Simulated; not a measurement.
# The cluster Li₅H₅: single points with varied inputs

Aim: run the cluster Li₅H₅ under a spread of inputs, and see what each costs and gives.

Computed with an electronic-structure code, Gaussian basis. Level: the settings change from run to run.

## (1) The geometry

The geometry comes from an earlier relaxation with r2SCAN-D4 in a triple-zeta def2 set; it is a stationary point, not always the lowest conformer.

10 atoms, charge 0, spin multiplicity 1.

Atoms are counted from 1 here; the program's logs count them from 0.

Angles: Li2–Li1–Li3 65.4°, Li2–Li1–Li4 56.4°, Li2–Li1–H6 71.4°, Li2–Li1–H7 93.5°, Li2–Li1–H10 38.6°, Li3–Li1–Li4 60.3°, Li3–Li1–H6 49.0°, Li3–Li1–H7 47.8°, Li3–Li1–H10 92.8°, Li4–Li1–H6 104.1°, Li4–Li1–H7 46.5°, Li4–Li1–H10 47.3°, H6–Li1–H7 93.4°, H6–Li1–H10 109.9°, H7–Li1–H10 93.7°, Li1–Li2–Li3 49.2°, Li1–Li2–Li4 52.7°, Li1–Li2–Li5 66.9° and more.

## (2) B2PLYP/def2-SVP

Set apart from the defaults: coordinates scaled by 0.96, a grid of angular degree 47.

The input, in.yaml:

```yaml
crystal:
  periodic: [false, false, false]
  atoms:
    - {symbol: Li, position_ang: [-1.494165, 0.406841, 0.260947]}
    - {symbol: Li, position_ang: [0.609233, -1.246727, -0.630225]}
    - {symbol: Li, position_ang: [0.657234, 1.184571, 0.797868]}
    - {symbol: Li, position_ang: [-0.115270, -0.863385, 1.715886]}
    - {symbol: Li, position_ang: [0.242664, 0.784481, -2.112711]}
    - {symbol: H, position_ang: [-0.339778, 1.404787, -0.672715]}
    - {symbol: H, position_ang: [-0.717872, 0.752334, 1.788418]}
    - {symbol: H, position_ang: [0.808697, -0.716166, -2.221741]}
    - {symbol: H, position_ang: [1.328562, -0.436556, 0.825033]}
    - {symbol: H, position_ang: [-0.979296, -1.270189, 0.249241]}
basis:
  gaussian: {orbitals: def2-SVP, final_grid: {core_spheres: 20, valence_spheres: 16, degree: 47}}
hamiltonian: {xc: {name: B2PLYP}}
scf: {omitted_lower_state_checks: [starts]}
output: {forces: true}
```

Started as:

```console
$ dft run in.yaml --threads 4 --pin off --events-out ev --progress --plain --max-ram 3916MiB
```

Log:

```text
Functional definition: B2PLYP
  name "B2PLYP"
  cite "Grimme, J. Chem. Phys. 124, 034108 (2006) doi:10.1063/1.2148954"
  cite "Becke, Phys. Rev. A 38, 3098 (1988) doi:10.1103/PhysRevA.38.3098"
  cite "Lee, Yang & Parr, Phys. Rev. B 37, 785 (1988) doi:10.1103/PhysRevB.37.785"
  parameter a = 0.53
  parameter c = 0.27
  exchange = (1 - a)*b88_x + a*exact_x
  correlation = (1 - c)*lyp_c + c*(mp2_os + mp2_ss)
these checks for a lower state are left out or cut short: starts
900 factors; integrals over basis functions are off by at most 8.2e-4 eV
mean field evaluation 1: about -1099.8946 eV, gradient 2.1e1 eV
mean field evaluation 2: about -1099.8977 eV, gradient 2.1e1 eV
mean field evaluation 4: about -1101.8047 eV, gradient 3.8e-1 eV
mean field evaluation 8: about -1101.8052 eV, gradient 1.0e-3 eV
mean field -1101.80517674 eV, -40.4905934147 hartree, gradient 3.1e-6 eV, S^2 0.000000; 0 other end points of the search recorded, 0 dependent functions left out
reference -1101.80538656 eV, -40.4906011257 hartree; 10, 10 occupied and 60, 60 virtual orbitals, 900 factors
second order -4.40202934 eV of doubles, -0.00000000 eV of singles
the calculation of the forces begins
mean field evaluation 16: about -1101.8052 eV, gradient 3.1e-6 eV
Total energy: -1102.99393449 eV, -40.5342794563 hartree
Atom 0 at    -1.494165     0.406841     0.260947 Å, force    -0.279767     0.052294    -0.085510 eV/Å
Atom 1 at     0.609233    -1.246727    -0.630225 Å, force     0.061332    -0.185281    -0.000874 eV/Å
Atom 2 at     0.657234     1.184571     0.797868 Å, force     0.187706     0.221269     0.031372 eV/Å
Atom 3 at    -0.115270    -0.863385     1.715886 Å, force     0.011416    -0.225800     0.269787 eV/Å
Atom 4 at     0.242664     0.784481    -2.112711 Å, force    -0.026400     0.206236    -0.198748 eV/Å
Atom 5 at    -0.339778     1.404787    -0.672715 Å, force    -0.071242     0.222094    -0.020223 eV/Å
Atom 6 at    -0.717872     0.752334     1.788418 Å, force    -0.127004     0.175008     0.270726 eV/Å
Atom 7 at     0.808697    -0.716166    -2.221741 Å, force     0.139555    -0.212295    -0.240449 eV/Å
Atom 8 at     1.328562    -0.436556     0.825033 Å, force     0.267266    -0.047605     0.039853 eV/Å
Atom 9 at    -0.979296    -1.270189     0.249241 Å, force    -0.162862    -0.205919    -0.065934 eV/Å
Dipole moment:    -0.161752     0.418390     0.058467 e Å
Checks for a lower state left out: starts
```

Wall time 3.5 s (4 threads of Arm Neoverse V2, shared host).

Largest force 0.352 eV/Å, dipole 2.17 D.

## (3) B2PLYP/STO-3G

This run has charge -1, multiplicity 2, high accuracy.

The input, in.yaml:

```yaml
crystal:
  periodic: [false, false, false]
  atoms:
    - {symbol: Li, position_ang: [-1.556422, 0.423793, 0.271820]}
    - {symbol: Li, position_ang: [0.634618, -1.298674, -0.656485]}
    - {symbol: Li, position_ang: [0.684619, 1.233928, 0.831112]}
    - {symbol: Li, position_ang: [-0.120073, -0.899359, 1.787382]}
    - {symbol: Li, position_ang: [0.252775, 0.817167, -2.200740]}
    - {symbol: H, position_ang: [-0.353936, 1.463320, -0.700745]}
    - {symbol: H, position_ang: [-0.747783, 0.783681, 1.862935]}
    - {symbol: H, position_ang: [0.842393, -0.746006, -2.314314]}
    - {symbol: H, position_ang: [1.383919, -0.454746, 0.859410]}
    - {symbol: H, position_ang: [-1.020100, -1.323114, 0.259626]}
basis:
  gaussian: {orbitals: STO-3G}
total_charge: -1
magnetization: {spin_polarized: true, initial_magnetization: 1}
hamiltonian: {xc: {name: B2PLYP}}
accuracy: high
scf: {omitted_lower_state_checks: [starts]}
```

Launched as before.

Log:

```text
Functional definition: B2PLYP
  name "B2PLYP"
  cite "Grimme, J. Chem. Phys. 124, 034108 (2006) doi:10.1063/1.2148954"
  cite "Becke, Phys. Rev. A 38, 3098 (1988) doi:10.1103/PhysRevA.38.3098"
  cite "Lee, Yang & Parr, Phys. Rev. B 37, 785 (1988) doi:10.1103/PhysRevB.37.785"
  parameter a = 0.53
  parameter c = 0.27
  exchange = (1 - a)*b88_x + a*exact_x
  correlation = (1 - c)*lyp_c + c*(mp2_os + mp2_ss)
these checks for a lower state are left out or cut short: starts
698 factors; integrals over basis functions are off by at most 2.7e-9 eV
mean field evaluation 1: about -1083.3755 eV, gradient 4.7e0 eV
mean field evaluation 2: about -1083.5017 eV, gradient 4.8e0 eV
mean field evaluation 4: about -1083.9776 eV, gradient 4.9e-1 eV
mean field evaluation 8: about -1083.9887 eV, gradient 5.3e-2 eV
mean field evaluation 16: about -1083.9889 eV, gradient 1.3e-3 eV
mean field evaluation 32: about -1083.9889 eV, gradient 9.1e-6 eV
mean field -1083.98893658 eV, -39.8358586653 hartree, gradient 8.8e-8 eV, S^2 0.752838; 0 other end points of the search recorded, 0 dependent functions left out
reference -1083.98895878 eV, -39.8358594812 hartree; 11, 10 occupied and 19, 20 virtual orbitals, 698 factors
second order -3.24957165 eV of doubles, -0.00000000 eV of singles
Total energy: -1084.86634313 eV, -39.8681027612 hartree
Checks for a lower state left out: starts
```

It took 3.2 s on 4 threads of Arm Neoverse V2, shared host.

⟨S²⟩ 0.753.

## (4) PBE0/def2-TZVP

Options: charge -1, multiplicity 2, restricted open-shell orbitals, atoms shaken by 0.15 Å.

The input, in.yaml:

```yaml
crystal:
  periodic: [false, false, false]
  atoms:
    - {symbol: Li, position_ang: [-1.618689, 0.380464, 0.311914]}
    - {symbol: Li, position_ang: [0.423654, -1.336233, -0.484092]}
    - {symbol: Li, position_ang: [0.662960, 1.175795, 0.905556]}
    - {symbol: Li, position_ang: [-0.349202, -1.153407, 2.001393]}
    - {symbol: Li, position_ang: [0.227399, 0.840409, -2.312543]}
    - {symbol: H, position_ang: [-0.433615, 1.620681, -0.890205]}
    - {symbol: H, position_ang: [-1.027898, 0.691380, 1.656529]}
    - {symbol: H, position_ang: [0.770475, -0.819592, -2.203948]}
    - {symbol: H, position_ang: [1.495302, -0.572807, 0.902094]}
    - {symbol: H, position_ang: [-0.860494, -1.637738, 0.005250]}
basis:
  gaussian: {orbitals: def2-TZVP}
total_charge: -1
magnetization: {spin_polarized: false, initial_magnetization: 1}
hamiltonian: {xc: {name: PBE0}}
scf: {omitted_lower_state_checks: [starts]}
output: {forces: true}
```

The command is unchanged.

Log:

```text
Functional definition: PBE0
  name "PBE0"
  cite "Adamo & Barone, J. Chem. Phys. 110, 6158 (1999) doi:10.1063/1.478522"
  cite "Perdew, Burke & Ernzerhof, Phys. Rev. Lett. 77, 3865 (1996) doi:10.1103/PhysRevLett.77.3865"
  parent pbe
  parameter a = 0.25
  parameter kappa = 0.804
  parameter beta = 0.06672455060314922
  exchange = (1 - a)*pbe_x(kappa = kappa, mu = beta*pi^2/3) + a*exact_x
  correlation = pbe_c(beta = beta)
these checks for a lower state are left out or cut short: starts
865 factors; their error is unknown
mean field evaluation 1: about -1099.9301 eV, gradient 1.9e1 eV
mean field evaluation 2: about -1101.2933 eV, gradient 1.1e1 eV
mean field evaluation 4: about -1102.0373 eV, gradient 2.0e0 eV
mean field evaluation 8: about -1102.0819 eV, gradient 2.9e-1 eV
mean field evaluation 16: about -1102.0822 eV, gradient 6.7e-4 eV
mean field -1102.08216313 eV, -40.5007724769 hartree, gradient 3.1e-6 eV, S^2 0.750000; 0 other end points of the search recorded, 0 dependent functions left out
the calculation of the forces begins
reference -1102.08220609 eV, -40.5007740557 hartree; 11, 10 occupied and 89, 90 virtual orbitals, 865 factors
Total energy: -1102.08220609 eV, -40.5007740557 hartree
Atom 0 at    -1.618689     0.380464     0.311914 Å, force    -0.239220    -0.504812    -1.469302 eV/Å
Atom 1 at     0.423654    -1.336233    -0.484092 Å, force     2.330533     0.449744    -1.112891 eV/Å
Atom 2 at     0.662960     1.175795     0.905556 Å, force    -0.273642    -0.471590    -0.164506 eV/Å
Atom 3 at    -0.349202    -1.153407     2.001393 Å, force     0.095399     0.169149    -0.306482 eV/Å
Atom 4 at     0.227399     0.840409    -2.312543 Å, force     0.049051    -0.351883     0.251926 eV/Å
Atom 5 at    -0.433615     1.620681    -0.890205 Å, force    -0.016881    -0.133732     0.406753 eV/Å
Atom 6 at    -1.027898     0.691380     1.656529 Å, force     0.812763     0.178785     1.127108 eV/Å
Atom 7 at     0.770475    -0.819592    -2.203948 Å, force    -0.010865     0.181089    -0.126481 eV/Å
Atom 8 at     1.495302    -0.572807     0.902094 Å, force    -0.469325     0.336708     0.104669 eV/Å
Atom 9 at    -0.860494    -1.637738     0.005250 Å, force    -2.277813     0.146542     1.289205 eV/Å
Dipole moment:    -0.117476     1.117865    -0.718051 e Å
Checks for a lower state left out: starts
```

It took 1.4 s on 4 threads of Arm Neoverse V2, shared host.

Largest force 2.621 eV/Å.

## (5) r2SCAN50/6-31G

Set apart from the defaults: unrestricted orbitals, a point charge of 2.00 e beside it, D3(BJ) dispersion.

The input, in.yaml:

```yaml
crystal:
  periodic: [false, false, false]
  atoms:
    - {symbol: Li, position_ang: [-1.556422, 0.423793, 0.271820]}
    - {symbol: Li, position_ang: [0.634618, -1.298674, -0.656485]}
    - {symbol: Li, position_ang: [0.684619, 1.233928, 0.831112]}
    - {symbol: Li, position_ang: [-0.120073, -0.899359, 1.787382]}
    - {symbol: Li, position_ang: [0.252775, 0.817167, -2.200740]}
    - {symbol: H, position_ang: [-0.353936, 1.463320, -0.700745]}
    - {symbol: H, position_ang: [-0.747783, 0.783681, 1.862935]}
    - {symbol: H, position_ang: [0.842393, -0.746006, -2.314314]}
    - {symbol: H, position_ang: [1.383919, -0.454746, 0.859410]}
    - {symbol: H, position_ang: [-1.020100, -1.323114, 0.259626]}
basis:
  gaussian: {orbitals: 6-31G, point_charges: [{charge: 2.00, position_ang: [5.597, -0.943, 0.175]}]}
magnetization: {spin_polarized: true, initial_magnetization: 0}
hamiltonian: {xc: {name: r2SCAN50}, dispersion: d3bj}
output: {forces: true}
```

Launched as before.

Log:

```text
Warning: the engine holds no damping parameters fitted to this dispersion correction and functional, so the run takes those fitted to r2scan50 beside the three-body term, which d3bj leaves out (hamiltonian.dispersion, under Limitations)
Functional definition: r2SCAN50
  name "r2SCAN50"
  cite "Bursch, Neugebauer, Ehlert & Grimme, J. Chem. Phys. 156, 134105 (2022) doi:10.1063/5.0086040"
  cite "Furness, Kaplan, Ning, Perdew & Sun, J. Phys. Chem. Lett. 11, 8208 (2020) doi:10.1021/acs.jpclett.0c02405"
  cite "Furness, Kaplan, Ning, Perdew & Sun, J. Phys. Chem. Lett. 11, 9248 (2020) doi:10.1021/acs.jpclett.0c03077"
  parent r2scan
  parameter a = 0.5
  parameter k0 = 0.174
  parameter k1 = 0.065
  parameter a1 = 4.9479
  exchange = (1 - a)*r2scan_x(k0 = k0, k1 = k1, a1 = a1) + a*exact_x
  correlation = r2scan_c
790 factors; integrals over basis functions are off by at most 2.9e-5 eV
mean field evaluation 1: about -1104.3397 eV, gradient 9.8e0 eV
mean field evaluation 2: about -1105.2736 eV, gradient 1.1e0 eV
mean field evaluation 4: about -1105.4408 eV, gradient 4.3e-1 eV
mean field evaluation 8: about -1105.4441 eV, gradient 9.0e-4 eV
mean field -1105.44410413 eV, -40.6243215299 hartree, gradient 2.6e-5 eV, S^2 0.000000; 0 other end points of the search recorded, 0 dependent functions left out
the calculation of the forces begins
reference -1105.44415172 eV, -40.6243232789 hartree; 10, 10 occupied and 45, 45 virtual orbitals, 790 factors
Total energy: -1105.54861384 eV, -40.6281621910 hartree
Atom 0 at    -1.556422     0.423793     0.271820 Å, force    -0.673663     0.151422    -0.162299 eV/Å
Atom 1 at     0.634618    -1.298674    -0.656485 Å, force    -0.421743    -0.167664    -0.133858 eV/Å
Atom 2 at     0.684619     1.233928     0.831112 Å, force    -0.239713     0.501739     0.005564 eV/Å
Atom 3 at    -0.120073    -0.899359     1.787382 Å, force    -0.459299    -0.317181     0.554073 eV/Å
Atom 4 at     0.252775     0.817167    -2.200740 Å, force    -0.364346     0.340861    -0.320539 eV/Å
Atom 5 at    -0.353936     1.463320    -0.700745 Å, force     0.323915    -0.120110     0.090429 eV/Å
Atom 6 at    -0.747783     0.783681     1.862935 Å, force     0.317238    -0.026820     0.053994 eV/Å
Atom 7 at     0.842393    -0.746006    -2.314314 Å, force     0.594493    -0.194916     0.121143 eV/Å
Atom 8 at     1.383919    -0.454746     0.859410 Å, force     1.033551    -0.148089    -0.108137 eV/Å
Atom 9 at    -1.020100    -1.323114     0.259626 Å, force     0.405895    -0.019545    -0.064181 eV/Å
Dipole moment:    -0.794292     0.543316     0.041946 e Å
```

Wall time 2.1 s (4 threads of Arm Neoverse V2, shared host).

Largest force 1.050 eV/Å, dipole 4.63 D, ⟨S²⟩ 0.000.

## (6) All runs side by side

```csv
level,charge,multiplicity,geometry,functions,energy (eV),time
B2PLYP/def2-SVP,0,1,scaled,70,-1102.994,3.5 s
B2PLYP/STO-3G,-1,2,relaxed,30,-1084.866,3.2 s
PBE0/def2-TZVP,-1,2,shaken,100,-1102.082,1.4 s
r2SCAN50/6-31G,0,1,"relaxed, point charge",55,-1105.549,2.1 s
```

## (7) Results

| quantity | value |
| --- | --- |
| runs | 4 |
| quickest | PBE0/def2-TZVP, 1.4 s |
| slowest | B2PLYP/def2-SVP, 3.5 s |

What this shows: The runs differ in state or geometry as well as level, so their energies can't be set against each other. B2PLYP/def2-SVP took 2 times as long as PBE0/def2-TZVP. The jobs differ in tasks and options as well as level.
